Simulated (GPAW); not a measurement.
A run of GPAW 26.7.0 is set up as follows.

Contents of run.py:

```python
from ase import Atoms
from ase.filters import FrechetCellFilter
from ase.io import write
from ase.optimize import BFGS
from ase.units import GPa
from gpaw import GPAW, PW, setup_paths

setup_paths.insert(0, '.')

atoms = Atoms(['In', 'In', 'In', 'As'],
              cell=[[4.671681, 0.0, 0.0],
                    [0.0, 4.671681, 0.0],
                    [0.0, 0.0, 4.671681]],
              scaled_positions=[[0.5, 0.5, 0.0],
                                [0.5, 0.0, 0.5],
                                [0.0, 0.5, 0.5],
                                [0.0, 0.0, 0.0]],
              pbc=True)

calc = GPAW(mode=PW(600),
            xc='PBEsol',
            kpts={'size': (6, 6, 6), 'gamma': True},
            occupations={'name': 'fermi-dirac', 'width': 0.05},
            nbands=36,
            convergence={'density': 1e-05, 'forces': 0.0001},
            maxiter=150,
            txt='gpaw.txt')
atoms.calc = calc
opt = BFGS(FrechetCellFilter(atoms, scalar_pressure=10 * GPa), trajectory='relax.traj', logfile='-')
done = opt.run(fmax=0.02, steps=60)
calc.write('gs.gpw')
write('result.traj', atoms)
print('Converged:', done)
print('Cell:', atoms.cell.cellpar().round(4))
print('Volume:', round(atoms.get_volume(), 4))
print(atoms.get_scaled_positions().round(5))
```

Potentials or basis: PAW data sets generated in the run's folder for this functional, pw.

The run is started by

```sh
$ gpaw-setup -f PBEsol As In
$ OMP_NUM_THREADS=1 python run.py
```

Q: Predict the space group after relaxing (to 0.05 Å).

A: Pm-3m (No. 221).

Q: Predict the band gap on the k mesh.

A: None (metal or under the smearing width).

Q: Estimate the relaxed cell.

A: a = 4.368 Å, b = 4.368 Å, c = 4.368 Å, α = 90.00°, β = 90.00°, γ = 90.00°.

Step by step:
```csv
step,energy change (eV),largest force (eV/Å),pressure (GPa),volume (Å³)
1,0.0000,0.0000,-2.67,101.96
2,-0.0296,0.0000,-1.81,99.78
3,0.1536,0.0000,7.16,85.88
4,0.3381,0.0000,10.87,82.58
5,0.2898,0.0000,9.96,83.32
```

Caveat: the real-space grid changes only in steps as the cell moves; the volume moved by over 15 % at a fixed basis, so the end points are rough.

Timing: the PBEsol cell relaxation behind this (4 atoms in its input) took 2.7 min of wall time on one thread of Arm Neoverse V2. The host was shared with other jobs, which can slow a run.
